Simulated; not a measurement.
**GeP+ (triplet): the correlation ladder at distance Ge1–P2 = 3.696 Å, cc-pVDZ**

Aim: climb from Hartree-Fock through coupled cluster and multireference methods for GeP+ (triplet) at one geometry and basis, and see what each rung misses.

Computed with an electronic-structure code, Gaussian basis. Level: cc-pVDZ, core rule «outside noble gas», up to 19 orbitals frozen.

The runs, in order: UHF; CCSD(T) on ROHF; CCSD(T) on UHF; BCCD(T) on ROHF; CISD as a restricted active space (open shells left free, so some higher excitations enter); CCSDT(Q) on ROHF; CCSDT(Q) on UHF; CCSDTQ on ROHF; CCSDTQ on UHF; CASSCF and MRCISD+Q, 4 electrons in 4 orbitals; CASSCF and NEVPT2, 4 electrons in 4 orbitals; CASSCF and MRCISD+Q, 8 electrons in 8 orbitals; CASSCF and NEVPT2, 8 electrons in 8 orbitals; Full CI.

7 further runs of the same task are left out: 4 for a known fault of the program, 3 that didn't finish. Runs told in other sessions of the task aren't counted.

### Step 1. What is computed

The geometry derives from a PBE0/def2-TZVP stationary point (not a proven minimum). One bond is set to the value named and the two fragments are kept rigid. No spin-orbit coupling is included. The filled d shell of Ge may be among the frozen orbitals whatever the setting's name suggests.

2 atoms, charge 1, spin multiplicity 3.

Atoms are counted from 1 here; the program's logs count them from 0.

No contacts short enough for the rule that draws bonds.

In the tables R marks a restricted open-shell determinant and U an unrestricted one; 'pair' is the active space of 4 electrons in 4 orbitals; 'valence' is the active space of 8 electrons in 8 orbitals; energies count from the table's Hartree-Fock row.

### Step 2. UHF

in.yaml

```yaml
crystal:
  periodic: [false, false, false]
  atoms:
    - {symbol: Ge, position_ang: [0.000000, 0.000000, 0.000000]}
    - {symbol: P, position_ang: [0.000000, 0.000000, 3.696000]}
basis:
  gaussian: {orbitals: cc-pVDZ}
total_charge: 1
magnetization: {spin_polarized: true, initial_magnetization: 2}
hamiltonian: {xc: hf}
output: {orbitals: {seedname: orbitals}}
```

The run is started by

```sh
dft run in.yaml --threads 1 --pin off --events-out ev --progress --plain --max-ram 4096MiB --backend cpu
```

The log of the run:

```text
Functional definition: HF
  name "HF"
  cite "Fock, Z. Phys. 61, 126 (1930) doi:10.1007/BF01340294"
  parent pbe
  exchange = exact_x
  correlation = 0
523 factors; integrals over basis functions are off by at most 2.5e-4 eV
mean field evaluation 1: about -65727.8553 eV, gradient 1.6e1 eV
mean field evaluation 2: about -65727.8777 eV, gradient 1.6e1 eV
mean field evaluation 4: about -65732.6349 eV, gradient 6.0e0 eV
mean field evaluation 8: about -65735.3977 eV, gradient 7.1e-1 eV
mean field evaluation 16: about -65735.4083 eV, gradient 1.9e-5 eV
mean field evaluation 32: about -65735.5043 eV, gradient 3.1e-2 eV
mean field evaluation 64: about -65727.8553 eV, gradient 1.6e1 eV
mean field evaluation 96: about -65735.2834 eV, gradient 3.0e0 eV
mean field evaluation 128: about -65734.6638 eV, gradient 7.6e-1 eV
mean field evaluation 160: about -65732.5290 eV, gradient 6.8e0 eV
mean field evaluation 192: about -65733.6510 eV, gradient 2.0e0 eV
mean field evaluation 224: about -65734.7029 eV, gradient 2.5e-2 eV
mean field evaluation 256: about -65735.4083 eV, gradient 1.7e-5 eV
mean field -65735.50419674 eV, -2415.7352221053 hartree, gradient 2.4e-6 eV, S^2 3.007352; 8 other end points of the search recorded, 0 dependent functions left out
reference -65735.50419674 eV, -2415.7352221053 hartree; 24, 22 occupied and 21, 23 virtual orbitals, 523 factors
Total energy: -65735.50419674 eV, -2415.7352221053 hartree
```

It took 3 s on 1 thread of AMD EPYC 7R13, shared host.

From the report: ⟨S²⟩ of the determinant 3.007 (pure triplet: 2.00). The determinant of HF (⟨S²⟩ 3.01) is far from a pure spin state, so its energy mixes those of several spin states; that is harmless only where they are near-degenerate.

### Step 3. CCSD(T) on ROHF

in.yaml

```yaml
crystal:
  periodic: [false, false, false]
  atoms:
    - {symbol: Ge, position_ang: [0.000000, 0.000000, 0.000000]}
    - {symbol: P, position_ang: [0.000000, 0.000000, 3.696000]}
basis:
  gaussian: {orbitals: cc-pVDZ}
total_charge: 1
magnetization: {spin_polarized: false, initial_magnetization: 2}
correlation: {method: ccsd_t, electrons: outside_noble_gas}
output: {forces: true}
```

Launched as before.

The log of the run, shortened:

```text
Functional definition: HF
  name "HF"
  cite "Fock, Z. Phys. 61, 126 (1930) doi:10.1007/BF01340294"
  parent pbe
[...]
523 factors; integrals over basis functions are off by at most 2.5e-4 eV
[...]
mean field -65733.70573820 eV, -2415.6691299728 hartree, gradient 3.8e-6 eV, S^2 2.000000; 29 other end points of the search recorded, 0 dependent functions left out
[...]
determinant -65733.70573820 eV, -2415.6691299728 hartree, with singles and doubles -65738.82293041 eV, -2415.8571833179 hartree
determinant -65733.53863000 eV, -2415.6629888598 hartree, with singles and doubles -65737.69118875 eV, -2415.8155925792 hartree
determinant -65733.50205262 eV, -2415.6616446657 hartree, with singles and doubles -65737.64227363 eV, -2415.8137949816 hartree
determinant -65732.95680864 eV, -2415.6416073191 hartree, with singles and doubles -65737.07294685 eV, -2415.7928726082 hartree
[...]
unrestricted determinant -65735.50419674 eV, -2415.7352221053 hartree, S^2 3.0074
19 core orbitals not correlated: weight in the atoms' cores, before any rotation towards them, 1.000 or more for the frozen orbitals, at most 0.000 for the correlated occupied ones
reference -65733.70573820 eV, -2415.6691299728 hartree; 5, 3 occupied and 21, 23 virtual orbitals, 523 factors
second order -3.43774070 eV of doubles, -0.09602174 eV of singles
cycle   1  -4.20183793 eV  change   -8.8e-1 eV  update   1.4e-1
[...]
cycle  23  -5.17348924 eV  change   -7.5e-8 eV  update   3.1e-7
perturbative correction -0.20946188 eV, -0.0076975822 hartree
WARN: these amplitudes may be one of several solutions (largest doubles amplitude 0.25, level shift 1.08 eV)
[...]
Total energy: -65739.08868932 eV, -2415.8669497778 hartree
Atom 0 at     0.000000     0.000000     0.000000 Å, force    -0.000000     0.000000     0.499841 eV/Å
Atom 1 at     0.000000     0.000000     3.696000 Å, force     0.000000     0.000000    -0.499841 eV/Å
Dipole moment:    -0.000000    -0.000000    -0.784474 e Å
```

It took 20 s on 1 thread of AMD EPYC 7R13, shared host.

From the report: correlation -5.3830 eV; T1 0.168; largest double amplitude 0.25. The report flags that the cluster equations may have other roots.

### Step 4. CCSD(T) on UHF

Changes to in.yaml since step 3:

```diff
@@ -8,3 +8,3 @@
 total_charge: 1
-magnetization: {spin_polarized: false, initial_magnetization: 2}
+magnetization: {spin_polarized: true, initial_magnetization: 2}
 correlation: {method: ccsd_t, electrons: outside_noble_gas}
```

Same command.

The log of the run, shortened:

```text
Functional definition: HF
  name "HF"
  cite "Fock, Z. Phys. 61, 126 (1930) doi:10.1007/BF01340294"
  parent pbe
[...]
523 factors; integrals over basis functions are off by at most 2.5e-4 eV
[...]
mean field -65735.50419674 eV, -2415.7352221053 hartree, gradient 9.5e-7 eV, S^2 3.007352; 28 other end points of the search recorded, 0 dependent functions left out
determinant -65735.50419674 eV, -2415.7352221053 hartree, with singles and doubles -65739.04061428 eV, -2415.8651830527 hartree
determinant -65735.40828305 eV, -2415.7316973421 hartree, with singles and doubles -65738.99627543 eV, -2415.8635536301 hartree
determinant -65734.70406742 eV, -2415.7058178949 hartree, with singles and doubles -65738.24159009 eV, -2415.8358194554 hartree
determinant -65734.70046435 eV, -2415.7056854844 hartree, with singles and doubles -65738.22767911 eV, -2415.8353082362 hartree
[...]
determinant -65735.40828305 eV, -2415.7316973421 hartree, with singles and doubles -65739.00206750 eV, -2415.8637664846 hartree
19 core orbitals not correlated: weight in the atoms' cores, before any rotation towards them, 1.000 or more for the frozen orbitals, at most 0.000 for the correlated occupied ones
reference -65735.50419674 eV, -2415.7352221053 hartree; 5, 3 occupied and 21, 23 virtual orbitals, 523 factors
second order -2.63326757 eV of doubles, -0.00000000 eV of singles
cycle   1  -3.53607475 eV  change    3.5e-6 eV  update   5.4e-6
[...]
cycle  12  -3.53607320 eV  change   -7.8e-9 eV  update   4.1e-8
perturbative correction -0.05282297 eV, -0.0019412084 hartree
[...]
Total energy: -65739.09309292 eV, -2415.8671116070 hartree
Atom 0 at     0.000000     0.000000     0.000000 Å, force    -0.000000    -0.000000     0.353964 eV/Å
Atom 1 at     0.000000     0.000000     3.696000 Å, force     0.000000    -0.000000    -0.353964 eV/Å
Dipole moment:     0.000000    -0.000000    -0.702779 e Å
```

It took 20 s on 1 thread of AMD EPYC 7R13, shared host.

From the report: ⟨S²⟩ of the determinant 3.007 (pure triplet: 2.00); correlation -3.5889 eV; T1 0.012; largest double amplitude 0.10. The determinant of CCSD(T) (⟨S²⟩ 3.01) is far from a pure spin state, so its energy mixes those of several spin states; high orders of coupled cluster remove much of that, low ones don't.

### Step 5. BCCD(T) on ROHF

in.yaml

```yaml
crystal:
  periodic: [false, false, false]
  atoms:
    - {symbol: Ge, position_ang: [0.000000, 0.000000, 0.000000]}
    - {symbol: P, position_ang: [0.000000, 0.000000, 3.696000]}
basis:
  gaussian: {orbitals: cc-pVDZ}
total_charge: 1
magnetization: {spin_polarized: false, initial_magnetization: 2}
correlation: {method: bccd_t, electrons: outside_noble_gas}
```

Same command.

The log of the run, shortened:

```text
Functional definition: HF
  name "HF"
  cite "Fock, Z. Phys. 61, 126 (1930) doi:10.1007/BF01340294"
  parent pbe
[...]
523 factors; integrals over basis functions are off by at most 2.5e-4 eV
[...]
mean field -65733.70573820 eV, -2415.6691299728 hartree, gradient 3.8e-6 eV, S^2 2.000000; 29 other end points of the search recorded, 0 dependent functions left out
[...]
determinant -65733.70573820 eV, -2415.6691299728 hartree, with singles and doubles -65738.82293041 eV, -2415.8571833179 hartree
determinant -65733.53863000 eV, -2415.6629888598 hartree, with singles and doubles -65737.69118875 eV, -2415.8155925792 hartree
determinant -65733.50205262 eV, -2415.6616446657 hartree, with singles and doubles -65737.64227363 eV, -2415.8137949816 hartree
determinant -65732.95680864 eV, -2415.6416073191 hartree, with singles and doubles -65737.07294685 eV, -2415.7928726082 hartree
[...]
determinant -65730.21833107 eV, -2415.5409701246 hartree, with singles and doubles -65734.55594624 eV, -2415.7003745418 hartree
determinant -65733.70573820 eV, -2415.6691299728 hartree, with singles and doubles -65738.87922284 eV, -2415.8592520267 hartree
unrestricted determinant -65735.50419674 eV, -2415.7352221053 hartree, S^2 3.0074
19 core orbitals not correlated: weight in the atoms' cores, before any rotation towards them, 1.000 or more for the frozen orbitals, at most 0.000 for the correlated occupied ones
reference -65733.70573820 eV, -2415.6691299728 hartree; 5, 3 occupied and 21, 23 virtual orbitals, 523 factors
second order -3.43774070 eV of doubles, -0.09602174 eV of singles
cycle   1  -5.31503810 eV  change   -1.4e-1 eV  update   9.2e-2
[...]
cycle  18  -5.28915288 eV  change    8.5e-7 eV  update   5.4e-6
perturbative correction -0.06940550 eV, -0.0025506051 hartree
WARN: these amplitudes may be one of several solutions (largest doubles amplitude 0.10, level shift 1.08 eV)
Total energy: -65739.06429658 eV, -2415.8660533610 hartree
```

It took 19 s on 1 thread of AMD EPYC 7R13, shared host.

From the report: correlation -5.3586 eV; largest double amplitude 0.10. The report flags that the cluster equations may have other roots.

### Step 6. CISD as a restricted active space (open shells left free, so some higher excitations enter)

Changes to in.yaml since step 5:

```diff
@@ -9,2 +9,2 @@
 magnetization: {spin_polarized: false, initial_magnetization: 2}
-correlation: {method: bccd_t, electrons: outside_noble_gas}
+correlation: {active_space: {ras: {orbitals: [3, 2, 21], electrons: 8, max_holes: 2, max_particles: 2}, fixed_orbitals: true}}
```

Launched as before.

The log of the run, shortened:

```text
Functional definition: HF
  name "HF"
  cite "Fock, Z. Phys. 61, 126 (1930) doi:10.1007/BF01340294"
  parent pbe
[...]
523 factors; integrals over basis functions are off by at most 2.5e-4 eV
[...]
mean field -65733.70573820 eV, -2415.6691299728 hartree, gradient 3.8e-6 eV, S^2 2.000000; 16 other end points of the search recorded, 0 dependent functions left out
reference -65733.70573820 eV, -2415.6691299728 hartree; 24, 22 occupied and 21, 23 virtual orbitals, 523 factors
state -65738.18613422 eV, -2415.8337814895 hartree
Total energy: -65738.18613422 eV, -2415.8337814895 hartree
```

Wall time 6.5 s (1 thread of AMD EPYC 7R13, shared host).

From the report: 9,528 determinants.

### Step 7. CCSDT(Q) on ROHF

Changes to in.yaml since step 6:

```diff
@@ -9,2 +9,2 @@
 magnetization: {spin_polarized: false, initial_magnetization: 2}
-correlation: {active_space: {ras: {orbitals: [3, 2, 21], electrons: 8, max_holes: 2, max_particles: 2}, fixed_orbitals: true}}
+correlation: {method: ccsdt_q, electrons: outside_noble_gas}
```

The command is unchanged.

The log of the run, shortened:

```text
Functional definition: HF
  name "HF"
  cite "Fock, Z. Phys. 61, 126 (1930) doi:10.1007/BF01340294"
  parent pbe
[...]
831 factors; integrals over basis functions are off by at most 1.5e-7 eV
[...]
mean field -65733.70576229 eV, -2415.6691308581 hartree, gradient 4.3e-6 eV, S^2 2.000000; 33 other end points of the search recorded, 0 dependent functions left out
[...]
determinant -65733.70576229 eV, -2415.6691308581 hartree, with singles and doubles -65738.82293398 eV, -2415.8571834493 hartree
determinant -65733.53865097 eV, -2415.6629896304 hartree, with singles and doubles -65737.69122322 eV, -2415.8155938460 hartree
determinant -65733.50207552 eV, -2415.6616455074 hartree, with singles and doubles -65737.64230944 eV, -2415.8137962978 hartree
determinant -65732.95683387 eV, -2415.6416082464 hartree, with singles and doubles -65737.07298455 eV, -2415.7928739937 hartree
[...]
determinant -65730.21835991 eV, -2415.5409711845 hartree, with singles and doubles -65734.55597308 eV, -2415.7003755282 hartree
determinant -65733.70576229 eV, -2415.6691308581 hartree, with singles and doubles -65738.87923650 eV, -2415.8592525288 hartree
unrestricted determinant -65735.50421297 eV, -2415.7352227017 hartree, S^2 3.0074
19 core orbitals not correlated: weight in the atoms' cores, before any rotation towards them, 1.000 or more for the frozen orbitals, at most 0.000 for the correlated occupied ones
reference -65733.70576229 eV, -2415.6691308581 hartree; 5, 3 occupied and 21, 23 virtual orbitals, 831 factors
second order -3.43775576 eV of doubles, -0.09602055 eV of singles
cycle   1  -4.20184083 eV  change   -8.8e-1 eV  update   1.4e-1
[...]
cycle  34  -5.42596210 eV  change   -8.3e-8 eV  update   2.0e-7
perturbative correction -0.02703591 eV, -0.0009935514 hartree
WARN: these amplitudes may be one of several solutions (largest doubles amplitude 0.42, level shift 1.08 eV)
Total energy: -65739.15876030 eV, -2415.8695248388 hartree
```

Wall time 30 s (1 thread of AMD EPYC 7R13, shared host).

From the report: correlation -5.4530 eV; T1 0.117; largest double amplitude 0.42. The report flags that the cluster equations may have other roots.

### Step 8. CCSDT(Q) on UHF

Changes to in.yaml since step 7:

```diff
@@ -8,3 +8,3 @@
 total_charge: 1
-magnetization: {spin_polarized: false, initial_magnetization: 2}
+magnetization: {spin_polarized: true, initial_magnetization: 2}
 correlation: {method: ccsdt_q, electrons: outside_noble_gas}
```

The command is unchanged.

The log of the run, shortened:

```text
Functional definition: HF
  name "HF"
  cite "Fock, Z. Phys. 61, 126 (1930) doi:10.1007/BF01340294"
  parent pbe
[...]
831 factors; integrals over basis functions are off by at most 1.5e-7 eV
[...]
mean field -65735.50421297 eV, -2415.7352227017 hartree, gradient 2.3e-7 eV, S^2 3.007352; 29 other end points of the search recorded, 0 dependent functions left out
determinant -65735.50421297 eV, -2415.7352227017 hartree, with singles and doubles -65739.04063164 eV, -2415.8651836906 hartree
determinant -65735.40829431 eV, -2415.7316977557 hartree, with singles and doubles -65738.99628822 eV, -2415.8635541000 hartree
determinant -65734.70408537 eV, -2415.7058185544 hartree, with singles and doubles -65738.24161420 eV, -2415.8358203414 hartree
determinant -65734.70048180 eV, -2415.7056861260 hartree, with singles and doubles -65738.22770497 eV, -2415.8353091865 hartree
[...]
determinant -65735.50421297 eV, -2415.7352227017 hartree, with singles and doubles -65739.04029251 eV, -2415.8651712277 hartree
determinant -65735.40829431 eV, -2415.7316977557 hartree, with singles and doubles -65739.00207973 eV, -2415.8637669342 hartree
19 core orbitals not correlated: weight in the atoms' cores, before any rotation towards them, 1.000 or more for the frozen orbitals, at most 0.000 for the correlated occupied ones
reference -65735.50421297 eV, -2415.7352227017 hartree; 5, 3 occupied and 21, 23 virtual orbitals, 831 factors
second order -2.63326832 eV of doubles, -0.00000000 eV of singles
cycle   1  -3.27413320 eV  change   -6.4e-1 eV  update   7.1e-2
[...]
cycle  87  -3.61010914 eV  change   -1.7e-7 eV  update   3.2e-7
perturbative correction -0.00492695 eV, -0.0001810621 hartree
WARN: the results are in doubt because among natural orbitals the method converges to other amplitudes
Total energy: -65739.11924906 eV, -2415.8680728277 hartree
In doubt: among natural orbitals the method converges to other amplitudes
```

Wall time 37 s (1 thread of AMD EPYC 7R13, shared host).

From the report: ⟨S²⟩ of the determinant 3.007 (pure triplet: 2.00); correlation -3.6150 eV; T1 0.014; largest double amplitude 0.10. The determinant of CCSDT(Q) (⟨S²⟩ 3.01) is far from a pure spin state, so its energy mixes those of several spin states; high orders of coupled cluster remove much of that, low ones don't. The program marks this result as in doubt; its last lines say why.

### Step 9. CCSDTQ on ROHF

Changes to in.yaml since step 8:

```diff
@@ -8,3 +8,3 @@
 total_charge: 1
-magnetization: {spin_polarized: true, initial_magnetization: 2}
-correlation: {method: ccsdt_q, electrons: outside_noble_gas}
+magnetization: {spin_polarized: false, initial_magnetization: 2}
+correlation: {method: ccsdtq, electrons: outside_noble_gas}
```

The run is started by

```sh
dft run in.yaml --threads 2 --pin off --events-out ev --progress --plain --max-ram 24576MiB --backend cuda --devices 0, --max-vram 18GiB
```

The log of the run, shortened:

```text
Functional definition: HF
  name "HF"
  cite "Fock, Z. Phys. 61, 126 (1930) doi:10.1007/BF01340294"
  parent pbe
[...]
831 factors; integrals over basis functions are off by at most 1.5e-7 eV
[...]
mean field -65733.70576229 eV, -2415.6691308581 hartree, gradient 4.3e-6 eV, S^2 2.000000; 33 other end points of the search recorded, 0 dependent functions left out
[...]
determinant -65733.70576229 eV, -2415.6691308581 hartree, with singles and doubles -65738.82292602 eV, -2415.8571831566 hartree
determinant -65733.53865097 eV, -2415.6629896304 hartree, with singles and doubles -65737.69122158 eV, -2415.8155937856 hartree
determinant -65733.50207547 eV, -2415.6616455055 hartree, with singles and doubles -65737.64230776 eV, -2415.8137962357 hartree
determinant -65732.95683387 eV, -2415.6416082464 hartree, with singles and doubles -65737.07298175 eV, -2415.7928738910 hartree
[...]
determinant -65730.22699442 eV, -2415.5412884969 hartree, with singles and doubles -65734.34835119 eV, -2415.6927455645 hartree
determinant -65730.21835991 eV, -2415.5409711845 hartree, with singles and doubles -65734.55597117 eV, -2415.7003754581 hartree
determinant -65733.70576229 eV, -2415.6691308581 hartree, with singles and doubles -65738.87923755 eV, -2415.8592525671 hartree
unrestricted determinant -65735.50421297 eV, -2415.7352227017 hartree, S^2 3.0074
19 core orbitals not correlated: weight in the atoms' cores, before any rotation towards them, 1.000 or more for the frozen orbitals, at most 0.000 for the correlated occupied ones
reference -65733.70576229 eV, -2415.6691308581 hartree; 5, 3 occupied and 21, 23 virtual orbitals, 831 factors
second order -3.43775576 eV of doubles, -0.09602055 eV of singles
cycle   1  -4.20184254 eV  change   -8.8e-1 eV  update   1.4e-1
[...]
cycle  45  -5.45046784 eV  change   -3.5e-7 eV  update   3.0e-7
WARN: these amplitudes may be one of several solutions (largest doubles amplitude 0.43, level shift 1.08 eV)
Total energy: -65739.15623013 eV, -2415.8694318568 hartree
```

It took 28 s on 1 × H100 (card shared with other runs) with 2 threads of AMD EPYC 7R13, shared host; peak host memory 0.85 GiB.

From the report: correlation -5.4505 eV; T1 0.113; largest double amplitude 0.43. The report flags that the cluster equations may have other roots.

[end of part 1 of 2]
